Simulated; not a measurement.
# GaP: a line through a two-coordinate scan, part 2 of 2

One line of a two-coordinate grid on GaP (F-43m, No. 216; 2 atoms in the cell): strain +e along z and -e/2 along x and y is varied, at amplitude of mode 4 (365 cm⁻¹) = 0.000 Å.

DFT LDA, scalar-relativistic, plane waves, PAW. The steps go on from the part before.

**7. Changing settings: ecutrho_ratio 4, xc pbesol, ecutwfc left out**

Contents of input.yaml:

```yaml
crystal:
  lattice:
    - [0.0, 2.7585156553, 2.6643007407]
    - [2.6643007407, 0.0, 2.6643007407]
    - [2.6643007407, 2.7585156553, 0.0]
  atoms:
    - { symbol: Ga, position: [0.0, 0.0, 0.0] }
    - { symbol: P, position: [0.75, 0.75, 0.75] }
basis:
  ecutrho_ratio: 4
kpoints:
  mp_grid: { grid: [10, 10, 10] }
hamiltonian:
  xc: pbesol
  pseudopotentials: { kind: paw, paw: { folder: soft_1 } }
scf:
  occupations: { method: gaussian, width: 0.05 }
output:
  forces: true
  eigenvalues: true
  stress: true
```

Command:

```sh
> dft run input.yaml --threads 1 --pin off --max-ram 2048MiB --backend cpu --events-out ev --progress --plain --runs-dir out
```

The log of the run, shortened:

```text
Warning: <dir> the record states the generating functional pbe (its physics header spells it `PBE`), which answers neither for hamiltonian.xc's functional nor for the pbesol family's — results may be inconsistent (PPs are generated against a specific XC)
[...]
Warning: RAYON_NUM_THREADS=1 ignored (pool sized by the plan → 1); use --threads N
[...]
Pseudopotentials: kind: paw
Pseudopotential: Ga, paw, valence charge 13, recommended cutoff 420 eV (normal), <dir>
Pseudopotential: P, paw, valence charge 5, recommended cutoff 420 eV (normal), <dir>
Functional definition: PBEsol
[...]
Crystal: 2 atoms, lattice volume = 39.163 Å³
Basis set: ecut = 420 eV, 749 PW (Γ), exchange–correlation on 54×54×54 points (8 copies of the dense FFT grid, shifted against one another)
Bands: 13, of which v1, the nominal top of the filled ones, is band 9 counted from 1 (8 counted from 0)
Symmetry: 8 space group operations
Space group: I-4m2 (ITA 119), of the structure as read, at distance tolerance 3.4e-5 Å
k-points: 102 of 1000 (time reversal used)
[...]
SCF iter   1: F=—  HF=-4484.208066 eV  |F-HF|=—  |Δ(HF+E_count)|=         —  Δρ=4.58e-2  dr2=6.41e-1  ethr=3.10e-3  ⟨swp⟩=6.4  Hψ=9227  notcnv=0
[...]
SCF iter   7: F=-4484.045543 eV  HF=-4484.045543 eV  |F-HF|=1.67e-9  |Δ(HF+E_count)|=   1.08e-7  Δρ=3.96e-6  dr2=3.57e-9  ethr=5.56e-10  ⟨swp⟩=6.3  Hψ=6835  notcnv=0
[...]
SCF converged after 7 iterations
Free energy (F): -4484.045543 eV
[...]
E sigma→0 (E₀):  -4484.045543 eV
Fermi energy:    8.101865 eV
[...]
--- Forces (eV/Å), atoms counted from 1 ---
  atom   1  Ga     0.00000000     0.00000000     0.00000000
  atom   2  P      0.00000000     0.00000000    -0.00000000
[...]
--- Stress (GPa, compression-positive) ---
        3.304653       0.000000      -0.000000
       -0.000000       0.536509       0.000000
       -0.000000       0.000000       3.304653
  P = ⅓ Tr σ = 2.3819 GPa (23.819 kbar)
--- Band table (eV; the first three rows and the last of 102) ---
  k-point 0: bands = ["-7.2146", "-7.2042", "-7.2042", "-7.0993", "-7.0966", "-5.3661", "7.2631", "7.4765", "7.4765", "9.4125", "11.1990", "11.1990", "11.2705"]
[...]
```

Wall time 5.5 s (1 thread of Intel Xeon Platinum 8259CL at 2.50GHz (Skylake/Cascade Lake), shared host); peak memory 0.41 GiB.

```csv
run,ending,energy change,pressure (GPa),gap (eV),force (eV/Å),cycles,time
step 6,converged,-,0.0,1.23,0.00,7,6.4 s
variant,converged,not comparable,2.4,1.25,0.00,7,5.5 s
```

Total energies don't compare across a change of functional; the pressure goes from 0.0 to 2.4 GPa and the gap on the mesh goes from 1.23 to 1.25 eV. The numerical grids changed too.

**8. Grid point (0.000 Å, 4.67 %)**

Contents of input.yaml:

```yaml
crystal:
  lattice:
    - [0.0, 2.821595169, 2.6327609838]
    - [2.6327609838, 0.0, 2.6327609838]
    - [2.6327609838, 2.821595169, 0.0]
  atoms:
    - { symbol: Ga, position: [0.0, 0.0, 0.0] }
    - { symbol: P, position: [0.75, 0.75, 0.75] }
basis:
  ecutwfc: 420
kpoints:
  mp_grid: { grid: [10, 10, 10] }
hamiltonian:
  xc: lda
  pseudopotentials: { kind: paw, paw: { folder: soft_1 } }
scf:
  occupations: { method: gaussian, width: 0.05 }
output:
  forces: true
  stress: true
  eigenvalues: true
  write_density: true
  write_potential: true
  elf: true
  volumetric_format: npy
```

Command:

```sh
> dft run input.yaml --threads 1 --pin off --max-ram 2048MiB --backend cpu --events-out ev --progress --plain --runs-dir out
```

The log of the run, shortened:

```text
[...]
SCF converged after 7 iterations
Free energy (F): -4433.739056 eV
[...]
E sigma→0 (E₀):  -4433.739056 eV
Fermi energy:    7.942092 eV
[...]
--- Forces (eV/Å), atoms counted from 1 ---
  atom   1  Ga     0.00000000     0.00000000     0.00000000
  atom   2  P      0.00000000     0.00000000    -0.00000000
[...]
--- Stress (GPa, compression-positive) ---
        2.090143       0.000000       0.000000
        0.000000      -4.041130       0.000000
        0.000000       0.000000       2.090143
  P = ⅓ Tr σ = 0.0464 GPa (0.464 kbar)
--- Band table (eV; the first three rows and the last of 102) ---
  k-point 0: bands = ["-7.4923", "-7.4719", "-7.4719", "-7.3742", "-7.3709", "-5.5031", "6.9657", "7.4164", "7.4164", "9.1189", "11.0284", "11.0284", "11.1795"]
[...]
```

Wall time 7.1 s (1 thread of Intel Xeon Platinum 8259CL at 2.50GHz (Skylake/Cascade Lake), shared host); peak memory 0.41 GiB.

The maps below are laid out on this run's own conventional cell (a, b, c = 3.723, 3.723, 5.643 Å).

Density in a lattice plane of the grid's cell (edges 3.72 and 5.64 Å, at 0.000 of the third edge), which holds Ga and P.

Ten even steps from ' ' (0.02 e/Å³) to '@' (50.88 e/Å³):
```
==::                          ::
                                
                                
                                
                                
                                
                                
                                
                                
                                
                                
                                
                                
                                
                                
                                
                                
                                
==::                          ::
@@++..                      ..++
```
Columns run along the first of these edges and rows up along the second, over one cell in 16 and 20 even steps from the bottom left corner. Atoms in the plane (fractional): Ga at (0.00, 0.00), P at (0.50, 0.25).

ELF in the same plane.

Ten even steps from '0' (0.00) to '9' (0.90):
```
0012222222222210
1122221101122221
2222210000012222
2222110000011222
2221100000001122
1110000000000011
0000000000000000
0000000000000000
0000011222110000
0000123454321000
0001356777653100
0013578888875310
0125677555776521
1246873000378642
2358983000389853
2358997101799853
2346999757999643
1124699989996421
0012467777764210
4002345555543200
```
Columns run along the first of these edges and rows up along the second, over one cell in 16 and 20 even steps from the bottom left corner. Atoms in the plane (fractional): Ga at (0.00, 0.00), P at (0.50, 0.25).

Both are smooth fields of the valence electrons: close to the nuclei they are not physical.

Outside the cores ELF peaks at 0.91 on the P–Ga line, 0.9 Å from P.

On the map this point reads 33 meV.

**9. The run at (0.000 Å, 7.00 %)**

Contents of input.yaml:

```yaml
crystal:
  lattice:
    - [0.0, 2.8844051121, 2.6013560123]
    - [2.6013560123, 0.0, 2.6013560123]
    - [2.6013560123, 2.8844051121, 0.0]
  atoms:
    - { symbol: Ga, position: [0.0, 0.0, 0.0] }
    - { symbol: P, position: [0.75, 0.75, 0.75] }
basis:
  ecutwfc: 420
kpoints:
  mp_grid: { grid: [10, 10, 10] }
hamiltonian:
  xc: lda
  pseudopotentials: { kind: paw, paw: { folder: soft_1 } }
scf:
  occupations: { method: gaussian, width: 0.05 }
output:
  forces: true
  stress: true
  eigenvalues: true
```

Command:

```sh
> dft run input.yaml --threads 1 --pin off --max-ram 2048MiB --backend cpu --events-out ev --progress --plain --runs-dir out
```

The log of the run, shortened:

```text
Warning: <dir> the record states the generating functional pbe (its physics header spells it `PBE`), which answers neither for hamiltonian.xc's functional nor for the lda family's — results may be inconsistent (PPs are generated against a specific XC)
[...]
Warning: RAYON_NUM_THREADS=1 ignored (pool sized by the plan → 1); use --threads N
[...]
[... 4 set-up lines as earlier in the session ...]
[...]
Crystal: 2 atoms, lattice volume = 39.038 Å³
Basis set: ecut = 420 eV, 773 PW (Γ)
Bands: 13, of which v1, the nominal top of the filled ones, is band 9 counted from 1 (8 counted from 0)
[... 2 set-up lines as earlier in the session ...]
k-points: 102 of 1000 (time reversal used)
[...]
SCF iter   1: F=—  HF=-4433.892612 eV  |F-HF|=—  |Δ(HF+E_count)|=         —  Δρ=4.49e-2  dr2=6.68e-1  ethr=3.10e-3  ⟨swp⟩=6.3  Hψ=9213  notcnv=0
[...]
SCF iter   7: F=-4433.695523 eV  HF=-4433.695523 eV  |F-HF|=2.26e-9  |Δ(HF+E_count)|=   1.32e-7  Δρ=6.01e-6  dr2=7.05e-9  ethr=5.56e-10  ⟨swp⟩=6.3  Hψ=6835  notcnv=0
[...]
SCF converged after 7 iterations
Free energy (F): -4433.695523 eV
[...]
E sigma→0 (E₀):  -4433.695523 eV
Fermi energy:    7.967626 eV
[...]
--- Forces (eV/Å), atoms counted from 1 ---
  atom   1  Ga     0.00000000     0.00000000    -0.00000000
  atom   2  P      0.00000000     0.00000000    -0.00000000
[...]
--- Stress (GPa, compression-positive) ---
        3.333518      -0.000000       0.000000
       -0.000000      -6.317926      -0.000000
        0.000000      -0.000000       3.333518
  P = ⅓ Tr σ = 0.1164 GPa (1.164 kbar)
--- Band table (eV; the first three rows and the last of 102) ---
  k-point 0: bands = ["-7.4803", "-7.4490", "-7.4490", "-7.3574", "-7.3541", "-5.4787", "6.8205", "7.5290", "7.5290", "9.1038", "11.0712", "11.0712", "11.2952"]
[...]
```

Run time: 6.4 s. Hardware: 1 thread of Intel Xeon Platinum 8259CL at 2.50GHz (Skylake/Cascade Lake), shared host; peak memory 0.39 GiB.

Energy on the map's scale: 77 meV.

**10. The line in numbers**

This closing draws on all 2 parts.

| strain +e along z and -e/2 along x and y (%) | step | energy (meV) | slope (meV per %) | pressure (GPa) | band gap on the k-mesh (eV) |
| --- | --- | --- | --- | --- | --- |
| −7.00 | 3 | 64 | −17.2 | 0.048 | 0.41 |
| −4.67 | 4 | 29 | −12.1 | 0.026 | 0.73 |
| −2.33 | 5 | 8 | −6.4 | 0.008 | 1.06 |
| 0.00 | – | 0 | 0.0 | 0.000 | 1.40 |
| 2.33 | 6 | 8 | 7.0 | 0.011 | 1.23 |
| 4.67 | 8 | 33 | 14.7 | 0.046 | 1.05 |
| 7.00 | 9 | 77 | 22.8 | 0.116 | 0.88 |

Energies count from the relaxed high-symmetry cell. Rows without a step come from runs not printed here or follow by symmetry. Slopes come from the forces (and the stress, where the cell changes), not from differences of energies.

```csv
run,outcome
"step 7, run with ecutrho_ratio 4, xc pbesol, ecutwfc left out (against step 6)",converged; the pressure goes from 0.0 to 2.4 GPa; the gap on the mesh goes from 1.23 to 1.25 eV
```

What this shows: Along the line the energy is lowest at 0.00 %, 0 meV from the zero. Energies and slopes round the minimum, fitted together, put the minimum at 0.000 %, with a curvature of about 2.9 meV per %². The highest point computed, at 7.00 %, lies 77 meV above the lowest. This is one cut through a surface in two coordinates; it holds the lowest point sampled, which need not be a minimum.

The gaps are Kohn-Sham values of a semilocal functional, not quasiparticle or optical gaps. Such gaps usually fall short of the measured ones.
